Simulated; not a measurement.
# SrCrO3 (Pm-3m): from the listed cell to zero pressure, part 2 of 2

Where does the pressure of SrCrO3 (Pm-3m) vanish?

DFT PBE, scalar-relativistic, plane waves, PAW.

### 4 A new volume, run 3

input.yaml reads:

```yaml
crystal:
  lattice:
    - [3.8435420556, 0.0, 0.0]
    - [0.0, 3.8435420556, 0.0]
    - [0.0, 0.0, 3.8435420556]
  atoms:
    - { symbol: Sr, position: [0.5, 0.5, 0.5] }
    - { symbol: Cr, position: [0.0, 0.0, 0.0], spin: 1.74 }
    - { symbol: O, position: [0.5, 0.0, 0.0] }
    - { symbol: O, position: [0.0, 0.5, 0.0] }
    - { symbol: O, position: [0.0, 0.0, 0.5] }
basis:
  ecutwfc: 420
  ecutrho_ratio: 4
kpoints:
  mp_grid: { grid: [8, 8, 8] }
hamiltonian:
  xc: pbe
scf:
  occupations: { method: gaussian, width: 0.05 }
output:
  forces: true
  stress: true
  eigenvalues: true
  populations: true
magnetization:
  spin_polarized: true
```

Run with:

```sh
dft run input.yaml --threads 2 --pin off --max-ram 5120MiB --backend cpu --events-out ev --progress --plain --runs-dir out
```

The log of the run:

```text
Warning: RAYON_NUM_THREADS=2 ignored (pool sized by the plan → 2); use --threads N
Engine: dft, x86_64-unknown-linux-gnu
Pseudopotentials: kind: paw
Pseudopotential: Sr, paw, valence charge 10, recommended cutoff 420 eV (normal), Sr.paw
Pseudopotential: Cr, paw, valence charge 14, recommended cutoff 420 eV (normal), Cr.paw
Pseudopotential: O, paw, valence charge 6, recommended cutoff 420 eV (normal), O.paw
Functional definition: PBE
  parameter kappa = 0.804
  parameter beta = 0.06672455060314922
  exchange = pbe_x(kappa = kappa, mu = beta*pi^2/3)
  correlation = pbe_c(beta = beta)
Crystal: 5 atoms, lattice volume = 56.780 Å³
Basis set: ecut = 420 eV, 1141 PW (Γ), exchange–correlation on 54×54×54 points (8 copies of the dense FFT grid, shifted against one another)
Bands: 27, of which v1, the nominal top of the filled ones, is band 21 counted from 1 (20 counted from 0)
Symmetry: 48 space group operations
Space group: Pm-3m (ITA 221), of the structure as read, at distance tolerance 3.8e-5 Å
Magnetic group: BNS 221.92 (UNI 1594), of the structure as read, at distance tolerance 3.8e-5 Å
k-points: 35 of 512
Non-local potential: Sr, projectors of the file, l = 0: 3, l = 1: 2, l = 2: 2
Non-local potential: Cr, projectors of the file, l = 0: 3, l = 1: 2, l = 2: 3, l = 3: 1
Non-local potential: O, projectors of the file, l = 0: 2, l = 1: 2, l = 2: 1
PAW form: soft (Blöchl's): semilocal exchange-correlation on the pseudo side does not see the compensation charge
PAW one-centre angular grid: Sr, 110 points (default); XC on 64 Gauss nodes
PAW one-centre angular grid: Cr, 590 points (default); XC on 64 Gauss nodes
PAW one-centre angular grid: O, 110 points (default); XC on 64 Gauss nodes
Initial density: superposition of atomic densities (chi_scale 0.1, normalization cell, long waves kept (reshape's long-wave potential 0.00 eV rms))
Starting moments: Σ|m| = 1.74 μB on 1 of 5 sites
Initial wavefunctions: pseudopotential atomic-orbital guess
Functional: x = pbe(κ = 0.804, μ = 0.2195149727645171), c = pbe(β = 0.06672455060314922)
SCF iter   1: F=—  HF=-8629.952550 eV  |F-HF|=—  |Δ(HF+E_count)|=         —  Δρ=4.68e-2 (↑4.68e-2 ↓4.17e-2)  dr2=5.31e0  dr2_m=5.97e-2  M=1.498 μB ∫|m|=1.561 μB  β_m=0.30  ethr=3.10e-3  ⟨swp⟩=7.2  Hψ=9007  notcnv=0
Mixer restart at iter 1: flushing history
preconditioner: auto → Kerker (q_TF=auto, 2.595 Å⁻¹)  [metal: Δε(μ)=0.016 eV  Ē_g=12.694 eV  σ=0.050 eV  W_gap=0.17  n_scr=18 (ndim 8)  ℏωp=27.9 eV  f_vac=0.000  D(μ)=4.91/eV (n_scr^D=56)]
spin=Collinear: Kerker preconditioning applied to the charge; magnetization (m = ρ↑ − ρ↓) channel mixes plain (no charge-response kernel on spin).
SCF iter   2: F=—  HF=-8629.407235 eV  |F-HF|=—  |Δ(HF+E_count)|=   5.45e-1  Δρ=3.99e-2 (↑2.41e-2 ↓3.99e-2)  dr2=2.30e0  dr2_m=2.09e-1  M=1.911 μB ∫|m|=1.967 μB  β_m=0.50  ethr=3.10e-3  ⟨swp⟩=2.2  Hψ=4083  notcnv=0  defer=92
SCF iter   3: F=—  HF=-8628.866031 eV  |F-HF|=—  |Δ(HF+E_count)|=   5.41e-1  Δρ=1.41e-2 (↑1.22e-2 ↓1.41e-2)  dr2=4.78e-1  dr2_m=3.31e-2  M=2.000 μB ∫|m|=2.071 μB  β_m=0.60  ethr=3.10e-3  ⟨swp⟩=3.0  Hψ=3437  notcnv=0  defer=101
SCF iter   4: F=—  HF=-8628.696931 eV  |F-HF|=—  |Δ(HF+E_count)|=   1.69e-1  Δρ=5.02e-3 (↑4.29e-3 ↓5.02e-3)  dr2=6.14e-2  dr2_m=8.42e-4  M=2.000 μB ∫|m|=2.078 μB  β_m=0.80  ethr=1.14e-3  ⟨swp⟩=3.3  Hψ=3518  notcnv=0  defer=81
SCF iter   5: F=—  HF=-8628.713169 eV  |F-HF|=—  |Δ(HF+E_count)|=   1.62e-2  Δρ=2.65e-3 (↑2.65e-3 ↓2.16e-3)  dr2=9.80e-3  dr2_m=1.09e-4  M=2.000 μB ∫|m|=2.076 μB  β_m=0.80  ethr=1.46e-4  ⟨swp⟩=2.4  Hψ=3296  notcnv=0  defer=79
SCF iter   6: F=—  HF=-8628.710682 eV  |F-HF|=—  |Δ(HF+E_count)|=   2.49e-3  Δρ=6.42e-4 (↑6.42e-4 ↓6.03e-4)  dr2=7.82e-4  dr2_m=5.36e-5  M=2.000 μB ∫|m|=2.074 μB  β_m=0.90  ethr=2.33e-5  ⟨swp⟩=2.2  Hψ=3212  notcnv=0  defer=79
SCF iter   7: F=—  HF=-8628.710849 eV  |F-HF|=—  |Δ(HF+E_count)|=   1.67e-4  Δρ=5.45e-4 (↑5.45e-4 ↓4.92e-4)  dr2=5.34e-4  dr2_m=1.33e-6  M=2.000 μB ∫|m|=2.074 μB  β_m=0.95  ethr=1.86e-6  ⟨swp⟩=2.0  Hψ=3314  notcnv=0  defer=80
SCF iter   8: F=—  HF=-8628.710864 eV  |F-HF|=—  |Δ(HF+E_count)|=   1.51e-5  Δρ=2.89e-4 (↑1.59e-4 ↓2.89e-4)  dr2=3.04e-5  dr2_m=2.06e-5  M=2.000 μB ∫|m|=2.074 μB  β_m=0.88  ethr=1.27e-6  ⟨swp⟩=2.0  Hψ=3106  notcnv=0  defer=80
SCF iter   9: F=—  HF=-8628.710340 eV  |F-HF|=—  |Δ(HF+E_count)|=   5.24e-4  Δρ=8.90e-5 (↑6.73e-5 ↓8.90e-5)  dr2=8.11e-7  dr2_m=2.78e-6  M=2.000 μB ∫|m|=2.074 μB  β_m=0.94  ethr=7.25e-8  ⟨swp⟩=2.0  Hψ=3347  notcnv=0  defer=80
SCF iter  10: F=—  HF=-8628.710341 eV  |F-HF|=—  |Δ(HF+E_count)|=   6.89e-7  Δρ=2.69e-5 (↑2.69e-5 ↓8.00e-6)  dr2=6.31e-7  dr2_m=7.98e-8  M=2.000 μB ∫|m|=2.075 μB  β_m=0.97  ethr=1.93e-9  ⟨swp⟩=2.0  Hψ=3324  notcnv=0  defer=80
SCF iter  11: F=—  HF=-8628.710341 eV  |F-HF|=—  |Δ(HF+E_count)|=   1.00e-7  Δρ=3.15e-6 (↑3.13e-6 ↓3.15e-6)  dr2=6.99e-9  dr2_m=1.63e-9  M=2.000 μB ∫|m|=2.075 μB  β_m=0.98  ethr=1.50e-9  ⟨swp⟩=2.5  Hψ=2885  notcnv=0  defer=80
SCF iter  12: F=-8628.710341 eV  HF=-8628.710341 eV  |F-HF|=1.97e-9  |Δ(HF+E_count)|=   5.64e-9  Δρ=1.36e-6 (↑9.06e-7 ↓1.36e-6)  dr2=2.80e-9  dr2_m=4.04e-11  M=2.000 μB ∫|m|=2.075 μB  ethr=1.66e-11  ⟨swp⟩=5.9  Hψ=6878  notcnv=0
SCF 1 converged in 12 iterations: F = -8628.710341 eV  dr2 = 2.80e-9
SCF converged after 12 iterations
Magnetization: 2.0000 μB (22.0000 up, 20.0000 down)
Absolute magnetization: 2.0816 μB (∫|ρ↑−ρ↓|, with the PAW one-centre terms)
Spin contamination: 0.0356 ħ² per cell (⟨S²⟩ above its minimum at these occupations)
Per-site moments (μB) at R_I (Å): [(0.002291664345723789, 1.1210902936573075), (1.5827594556903397, 0.7927305489675001), (0.02386170490428617, 0.7927305489675001), (0.023861704904285956, 0.7927305489675001), (0.02386170490428609, 0.7927305489675001)]
Free energy (F): -8628.710341 eV
Harris-Foulkes:  -8628.710341 eV  (|F-HF|=1.97e-9)
Internal energy: -8628.705696 eV  (E = F + TS)
E sigma→0 (E₀):  -8628.708018 eV
Entropy (-TS):   -0.004644 eV (-0.929 meV/atom)
Fermi energy:    11.490053 eV
--- Per-component energies (eV) ---
  E_band       = -265.157873
  E_kinetic    = 1112.485422
  E_local      = -3165.914271  (includes V_loc(G=0)·N_el)
  E_nonlocal   = 422.326857
  E_hartree    = 1185.814210
  E_xc         = -535.836262
  E_vxc        = -624.711857  (∫ρ·V_xc dr)
  E_paw        = -4360.654069  (= ΣΔE_a)
  E_vpaw       = -380.979232  (= ΣTr[D̂ρ^β])
  E_aug_tail   = 0.008020  (compensation charges beyond the density's cutoff)
  E_ewald      = -3286.935604
  E_smearing   = -0.004644  (= −TS)
  E_closure    = -0.000000  (closes the sum)
  Σ components = -8628.710341   (vs F -8628.710341, Δ=0.00e0)
--- Forces (eV/Å), atoms counted from 1 ---
  atom   1  Sr     0.00000000     0.00000000    -0.00000000
  atom   2  Cr    -0.00000000     0.00000000     0.00000000
  atom   3  O      0.00000000    -0.00000000     0.00000000
  atom   4  O      0.00000000    -0.00000000    -0.00000000
  atom   5  O      0.00000000     0.00000000     0.00000000
  max |Σ_I F_I| component: 3.08e-29 eV/Å
--- Stress (GPa, compression-positive) ---
       -0.002547      -0.000000       0.000000
        0.000000      -0.002547       0.000000
        0.000000       0.000000      -0.002547
  P = ⅓ Tr σ = -0.0025 GPa (-0.025 kbar)
--- Band table (eV; the first three rows and the last of 70) ---
  k-point 0 ↑: bands = ["-62.2185", "-33.5237", "-33.5237", "-33.5237", "-22.0550", "-7.5037", "-6.1894", "-6.1894", "-4.0662", "-4.0662", "-4.0662", "6.8864", "6.8864", "6.8864", "9.1296", "9.1296", "9.1296", "9.5164", "9.5164", "9.5164", "9.9285", "9.9285", "9.9285", "11.8498", "11.8498", "16.0328", "16.0328"]
  k-point 1 ↑: bands = ["-62.2185", "-33.5253", "-33.5235", "-33.5235", "-22.0505", "-7.5013", "-6.2315", "-6.1830", "-4.0568", "-4.0568", "-3.9616", "6.6325", "6.8779", "6.8779", "8.6093", "8.6093", "8.9896", "9.3634", "9.5250", "9.6319", "9.6319", "10.3209", "10.3209", "11.8520", "12.4594", "16.2986", "16.3172"]
  k-point 2 ↑: bands = ["-62.2185", "-33.5294", "-33.5233", "-33.5233", "-22.0397", "-7.5252", "-6.2685", "-6.1675", "-4.0337", "-4.0337", "-3.7402", "6.0469", "6.8649", "6.8649", "7.9967", "7.9967", "8.5497", "8.6813", "9.5457", "9.5621", "9.5621", "10.9714", "10.9714", "11.8561", "13.3670", "17.0001", "17.0044"]
  k-point 34 ↓: bands = ["-60.1747", "-31.5473", "-31.5473", "-31.5473", "-21.9758", "-6.0928", "-6.0928", "-6.0928", "-4.3695", "-4.3695", "-4.3695", "4.8496", "5.8576", "5.8576", "6.6753", "6.6753", "6.6753", "10.4315", "10.4315", "10.4315", "13.8800", "13.8800", "13.8800", "16.9605", "16.9605", "17.7006", "17.7006"]
--- Löwdin populations: 5 sites ---
  site symbol       q [e]    m [muB]
     0     Sr      8.2486     0.0134
     1     Cr     12.8475     1.8311
     2      O      6.8511     0.0369
     3      O      6.8511     0.0369
     4      O      6.8511     0.0369
  spilling = 0.008346 (of n_electrons = 42.000000)
```

It took 13 s on 2 threads of Intel Xeon at 2.50GHz (Skylake/Cascade Lake), shared host; peak memory 0.43 GiB.

This gives: volume 11.356 Å³/atom, pressure 0.00 GPa, a metal on this mesh, moments in the atoms' spheres Cr 1.58 μB.

### 5 The runs together

| run | functional | volume (Å³/atom) | pressure (GPa) | energy from the first of its functional (meV/atom) | k mesh |
| --- | --- | --- | --- | --- | --- |
| 1 | PBE | 11.802 | -6.16 | 0.0 | 8×8×8 |
| 2 | PBE | 11.317 | 0.60 | -8.9 | 8×8×8 |
| 3 | PBE | 11.356 | 0.00 | -8.9 | 8×8×8 |

### 6 Outcome

The summary covers parts 1 to 2. Changes of volume or cell count from the first structure of part 1.

| quantity | value |
| --- | --- |
| volume | 11.356 Å³/atom |
| pressure | 0.00 GPa |
| conventional cell | a = 3.844 Å, b = 3.844 Å, c = 3.844 Å, α = 90.00°, β = 90.00°, γ = 90.00° |
| gap on the mesh | none (metal) |
| moments in the spheres | Cr 1.58 μB |

What this shows: The volume went from 11.80 to 11.36 Å³/atom (-3.8 %), where 0.00 GPa is left. Only the order of the starting moments is followed; others weren't tried in this session.
